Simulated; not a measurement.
# Ge2H4 (singlet): correlated methods under varied settings at distance Ge1–Ge2 = 3.589 Å, part 2 of 2

Gaussian basis; the settings change from run to run. The steps go on from the part before.

## 7. MP2 on UHF/STO-3G

in.yaml reads:

```yaml
crystal:
  periodic: [false, false, false]
  atoms:
    - {symbol: Ge, position_ang: [-0.076845, 0.000000, 1.792854]}
    - {symbol: Ge, position_ang: [0.076845, 0.000000, -1.792854]}
    - {symbol: H, position_ang: [0.447274, -1.257455, 2.509627]}
    - {symbol: H, position_ang: [0.447274, 1.257455, 2.509627]}
    - {symbol: H, position_ang: [-0.447274, -1.257455, -2.509627]}
    - {symbol: H, position_ang: [-0.447274, 1.257455, -2.509627]}
basis:
  gaussian: {orbitals: STO-3G}
magnetization: {spin_polarized: true, initial_magnetization: 0}
correlation: {method: mp2, electrons: valence}
```

Launch:

```sh
$ dft run in.yaml --threads 1 --pin off --events-out ev --progress --plain --max-ram 2393MiB
```

Output:

```text
Functional definition: HF
  name "HF"
  cite "Fock, Z. Phys. 61, 126 (1930) doi:10.1007/BF01340294"
  parent pbe
  exchange = exact_x
  correlation = 0
403 factors; integrals over basis functions are off by at most 3.9e-5 eV
mean field evaluation 1: about -111719.7281 eV, gradient 4.8e0 eV
mean field evaluation 2: about -111719.7322 eV, gradient 4.7e0 eV
mean field evaluation 4: about -111720.1561 eV, gradient 2.3e-1 eV
mean field evaluation 8: about -111720.1578 eV, gradient 1.5e-6 eV
mean field evaluation 16: about -111720.5408 eV, gradient 2.0e-4 eV
mean field evaluation 32: about -111720.1024 eV, gradient 2.7e-2 eV
mean field -111720.54030841 eV, -4105.6541294319 hartree, gradient 5.2e-6 eV, S^2 0.922715; 7 other end points of the search recorded, 0 dependent functions left out
18 core orbitals not correlated: weight in the atoms' cores, before any rotation towards them, 1.000 or more for the frozen orbitals, at most 0.000 for the correlated occupied ones
reference -111720.54030841 eV, -4105.6541294319 hartree; 16, 16 occupied and 6, 6 virtual orbitals, 403 factors
second order -1.42866908 eV of doubles, -0.00000000 eV of singles
Total energy: -111721.96897749 eV, -4105.7066320522 hartree
```

Wall time 1.6 s (1 thread of Arm Neoverse V1, shared host).

From the report: ⟨S²⟩ of the determinant 0.923 (pure singlet: 0.00). The determinant is far from a pure spin state, so its energy mixes those of several spin states (harmless only where they are near-degenerate, as at dissociation).

## 8. MRCISD+Q(relaxed)(8,4)/STO-3G

Edit in.yaml of step 7 so:

```diff
@@ -11,3 +11,2 @@
   gaussian: {orbitals: STO-3G}
-magnetization: {spin_polarized: true, initial_magnetization: 0}
-correlation: {method: mp2, electrons: valence}
+correlation: {method: fic_mrcisd_q_relaxed, electrons: all, active_space: {window: {electrons: 8, orbitals: 4}}}
```

Launched as before.

Output:

```text
Functional definition: HF
  name "HF"
  cite "Fock, Z. Phys. 61, 126 (1930) doi:10.1007/BF01340294"
  parent pbe
  exchange = exact_x
  correlation = 0
403 factors; integrals over basis functions are off by at most 3.9e-5 eV
mean field evaluation 1: about -111719.7281 eV, gradient 6.7e0 eV
mean field evaluation 2: about -111719.7322 eV, gradient 6.7e0 eV
mean field evaluation 4: about -111720.1561 eV, gradient 3.2e-1 eV
mean field evaluation 8: about -111720.1578 eV, gradient 2.2e-6 eV
mean field -111720.15779746 eV, -4105.6400724138 hartree, gradient 4.9e-6 eV, S^2 0.000000; 0 other end points of the search recorded, 0 dependent functions left out; unrestricted orbitals would lower it
reference -111720.15779746 eV, -4105.6400724138 hartree; 34, 34 occupied and 6, 6 virtual orbitals, 403 factors
state -111720.15779746 eV, -4105.6400724138 hartree
contracted CI cycle   1: correlation 0.00000000 eV, 0.0000000000 hartree, residual 9.58e0 eV
contracted CI cycle   2: correlation -2.39816263 eV, -0.0881308509 hartree, residual 3.20e0 eV
contracted CI cycle   3: correlation -2.53165826 eV, -0.0930367252 hartree, residual 1.23e0 eV
contracted CI cycle   4: correlation -2.56441742 eV, -0.0942406018 hartree, residual 6.89e-1 eV
contracted CI cycle   5: correlation -2.57656745 eV, -0.0946871073 hartree, residual 5.40e-1 eV
contracted CI cycle   6: correlation -2.58163129 eV, -0.0948731998 hartree, residual 3.69e-1 eV
contracted CI cycle   7: correlation -2.58445025 eV, -0.0949767950 hartree, residual 2.76e-1 eV
contracted CI cycle   8: correlation -2.58623048 eV, -0.0950422171 hartree, residual 1.67e-1 eV
contracted CI cycle   9: correlation -2.58692995 eV, -0.0950679222 hartree, residual 1.11e-1 eV
contracted CI cycle  10: correlation -2.58709348 eV, -0.0950739316 hartree, residual 4.97e-2 eV
contracted CI cycle  11: correlation -2.58713179 eV, -0.0950753398 hartree, residual 2.27e-2 eV
contracted CI cycle  12: correlation -2.58713832 eV, -0.0950755797 hartree, residual 8.43e-3 eV
contracted CI cycle  13: correlation -2.58713942 eV, -0.0950756199 hartree, residual 3.84e-3 eV
state -111720.15779746 eV, -4105.6400724138 hartree; corrected -111723.03815654 eV, -4105.7459236575 hartree
WARN: 4 active orbitals are nearly empty or full. The corrections depend on them more than the energy does, and are more stable in an active space without them
Total energy: -111723.03815654 eV, -4105.7459236575 hartree
```

Run time: 2 s. Hardware: 1 thread of Arm Neoverse V1, shared host.

From the report: 1 determinant; active occupations 2.00, 2.00, 2.00, 2.00. The report marks this result as in doubt.

## 9. MP2 on UHF/6-31G

Edit in.yaml of step 8 so:

```diff
@@ -10,3 +10,5 @@
 basis:
-  gaussian: {orbitals: STO-3G}
-correlation: {method: fic_mrcisd_q_relaxed, electrons: all, active_space: {window: {electrons: 8, orbitals: 4}}}
+  gaussian: {orbitals: 6-31G, fitting: {mean_field: def2-universal-jkfit}}
+magnetization: {spin_polarized: true, initial_magnetization: 0}
+correlation: {method: mp2, electrons: outside_noble_gas}
+scf: {lower_state_search: light}
```

Same command.

Output:

```text
Functional definition: HF
  name "HF"
  cite "Fock, Z. Phys. 61, 126 (1930) doi:10.1007/BF01340294"
  parent pbe
  exchange = exact_x
  correlation = 0
604 factors; integrals over basis functions are off by at most 8.3e-2 eV
mean field evaluation 1: about -112987.4996 eV, gradient 6.5e0 eV
mean field evaluation 2: about -112988.1084 eV, gradient 2.5e0 eV
mean field evaluation 4: about -112988.2353 eV, gradient 3.2e-1 eV
mean field evaluation 8: about -112988.3088 eV, gradient 4.8e-1 eV
mean field evaluation 16: about -112988.0361 eV, gradient 1.3e0 eV
mean field evaluation 32: about -112988.4408 eV, gradient 1.8e-1 eV
mean field -112988.44180360 eV, -4152.2486499657 hartree, gradient 8.5e-6 eV, S^2 0.786818; 5 other end points of the search recorded, 0 dependent functions left out
28 core orbitals not correlated: weight in the atoms' cores, before any rotation towards them, 0.998 or more for the frozen orbitals, at most 0.001 for the correlated occupied ones
reference -112988.44180360 eV, -4152.2486499657 hartree; 6, 6 occupied and 32, 32 virtual orbitals, 604 factors
second order -2.29200235 eV of doubles, -0.00000000 eV of singles
Total energy: -112990.73380595 eV, -4152.3328794987 hartree
```

Run time: 4.3 s. Hardware: 1 thread of Arm Neoverse V1, shared host.

From the report: ⟨S²⟩ of the determinant 0.787 (pure singlet: 0.00). The determinant is far from a pure spin state, so its energy mixes those of several spin states (harmless only where they are near-degenerate, as at dissociation).

## 10. CCSD(T)/STO-3G

Edit in.yaml of step 9 so:

```diff
@@ -10,5 +10,6 @@
 basis:
-  gaussian: {orbitals: 6-31G, fitting: {mean_field: def2-universal-jkfit}}
-magnetization: {spin_polarized: true, initial_magnetization: 0}
-correlation: {method: mp2, electrons: outside_noble_gas}
-scf: {lower_state_search: light}
+  gaussian: {orbitals: STO-3G}
+magnetization: {spin_polarized: false}
+hamiltonian: {xc: {name: r2SCAN}}
+correlation: {method: ccsd_t, electrons: all}
+output: {forces: true}
```

The command is unchanged.

Output:

```text
Functional definition: r2SCAN
  name "r2SCAN"
  cite "Furness, Kaplan, Ning, Perdew & Sun, J. Phys. Chem. Lett. 11, 8208 (2020) doi:10.1021/acs.jpclett.0c02405"
  cite "Furness, Kaplan, Ning, Perdew & Sun, J. Phys. Chem. Lett. 11, 9248 (2020) doi:10.1021/acs.jpclett.0c03077"
  parent r2scan
  parameter k0 = 0.174
  parameter k1 = 0.065
  parameter a1 = 4.9479
  exchange = r2scan_x(k0 = k0, k1 = k1, a1 = a1)
  correlation = r2scan_c
403 factors; integrals over basis functions are off by at most 3.9e-5 eV
mean field evaluation 1: about -111675.5471 eV, gradient 1.5e2 eV
mean field evaluation 2: about -111675.5660 eV, gradient 1.5e2 eV
mean field evaluation 4: about -111793.9950 eV, gradient 1.8e1 eV
mean field evaluation 8: about -111795.6330 eV, gradient 2.3e-1 eV
mean field evaluation 16: about -111795.6337 eV, gradient 2.0e-6 eV
mean field evaluation 32: about -111785.6057 eV, gradient 8.9e0 eV
mean field evaluation 64: about -111795.6329 eV, gradient 1.6e-1 eV
mean field evaluation 96: about -111795.0072 eV, gradient 7.5e0 eV
mean field evaluation 128: about -111782.1544 eV, gradient 1.2e1 eV
mean field evaluation 160: about -111790.6058 eV, gradient 1.0e1 eV
mean field evaluation 192: about -111733.8968 eV, gradient 8.6e1 eV
mean field -111795.63367496 eV, -4108.4137597528 hartree, gradient 2.0e-6 eV, S^2 0.000000; 10 other end points of the search recorded, 0 dependent functions left out; unrestricted orbitals would lower it
mean field evaluation 224: about -111720.5370 eV, gradient 3.0e-4 eV
unrestricted determinant -111720.54030841 eV, -4105.6541294319 hartree, S^2 0.9227
reference -111716.92160642 eV, -4105.5211445869 hartree; 34, 34 occupied and 6, 6 virtual orbitals, 403 factors
second order -3.02025706 eV of doubles, -2.25302981 eV of singles
cycle   1  -4.77349780 eV  change    4.6e-1 eV  update   1.9e-1
cycle   2  -5.42044377 eV  change   -6.5e-1 eV  update   1.6e-1
cycle   3  -5.92493499 eV  change   -5.0e-1 eV  update   6.0e-2
cycle   4  -6.03097911 eV  change   -1.1e-1 eV  update   2.9e-2
cycle   5  -6.02587550 eV  change    5.1e-3 eV  update   9.0e-3
cycle   6  -6.03021846 eV  change   -4.3e-3 eV  update   4.7e-3
cycle   7  -6.03101447 eV  change   -8.0e-4 eV  update   3.4e-3
cycle   8  -6.02674539 eV  change    4.3e-3 eV  update   2.3e-3
cycle   9  -6.02691121 eV  change   -1.7e-4 eV  update   1.4e-3
cycle  10  -6.02661961 eV  change    2.9e-4 eV  update   7.9e-4
cycle  11  -6.02593166 eV  change    6.9e-4 eV  update   3.8e-4
cycle  12  -6.02611748 eV  change   -1.9e-4 eV  update   1.8e-4
cycle  13  -6.02587476 eV  change    2.4e-4 eV  update   8.6e-5
cycle  14  -6.02590946 eV  change   -3.5e-5 eV  update   3.5e-5
cycle  15  -6.02590611 eV  change    3.4e-6 eV  update   1.8e-5
cycle  16  -6.02592620 eV  change   -2.0e-5 eV  update   1.2e-5
cycle  17  -6.02592041 eV  change    5.8e-6 eV  update   5.0e-6
cycle  18  -6.02593045 eV  change   -1.0e-5 eV  update   3.0e-6
cycle  19  -6.02593028 eV  change    1.7e-7 eV  update   1.2e-6
perturbative correction -0.08818795 eV, -0.0032408475 hartree
the calculation of the forces begins
Total energy: -111723.03572466 eV, -4105.7458342878 hartree
Atom 0 at    -0.076845     0.000000     1.792854 Å, force    -0.978635     0.000000    -1.020502 eV/Å
Atom 1 at     0.076845     0.000000    -1.792854 Å, force     0.978635    -0.000000     1.020502 eV/Å
Atom 2 at     0.447274    -1.257455     2.509627 Å, force     0.371972     1.317037     0.038066 eV/Å
Atom 3 at     0.447274     1.257455     2.509627 Å, force     0.371972    -1.317037     0.038066 eV/Å
Atom 4 at    -0.447274    -1.257455    -2.509627 Å, force    -0.371972     1.317037    -0.038066 eV/Å
Atom 5 at    -0.447274     1.257455    -2.509627 Å, force    -0.371972    -1.317037    -0.038066 eV/Å
Dipole moment:     0.000000     0.000000     0.000000 e Å
```

Wall time 25 s (1 thread of Arm Neoverse V1, shared host).

From the report: correlation -6.1141 eV; T1 0.037; largest double amplitude 0.24. The orbitals are Kohn-Sham ones, so correlation energy and T1 don't compare with those on Hartree-Fock orbitals.

## 11. All runs side by side

 † marks a result that the program doubts.

| level | correlated | functions | energy (eV) | time |
| --- | --- | --- | --- | --- |
| HF/def2-mTZVP |  | 84 | -113006.9398 | 1.2 s |
| MP2 on RHF/cc-pVDZ | outside noble gas | 74 | -113010.1188 | 1.8 s |
| MP2 on RHF/6-31G | valence | 66 | -112999.3405 | 2.4 s |
| BCCD(T)/def2-mTZVP (on PBE0 orbitals) | outside noble gas | 84 | -113011.9136 | 2.5 s |
| CISD/cc-pVDZ | outside noble gas | 74 | -113010.8853 | 11 s |
| MP2 on UHF/STO-3G | valence | 40 | -111721.9690 | 1.6 s |
| MRCISD+Q(relaxed)(8,4)/STO-3G † | all | 40 | -111723.0382 | 2 s |
| MP2 on UHF/6-31G | outside noble gas | 66 | -112990.7338 | 4.3 s |
| CCSD(T)/STO-3G (on r2SCAN orbitals) | all | 40 | -111723.0357 | 25 s |

## 12. Outcome

The summary covers parts 1 to 2.

| quantity | value |
| --- | --- |
| runs | 9 |
| quickest | HF/def2-mTZVP, 1.2 s |
| slowest | CCSD(T)/STO-3G (on r2SCAN orbitals), 25 s |

**Reading.** Total energies in different bases, with other cores or another treatment of relativity can't be set against each other. CCSD(T)/STO-3G (on r2SCAN orbitals) took 21 times as long as HF/def2-mTZVP; the jobs differ in more than the method.
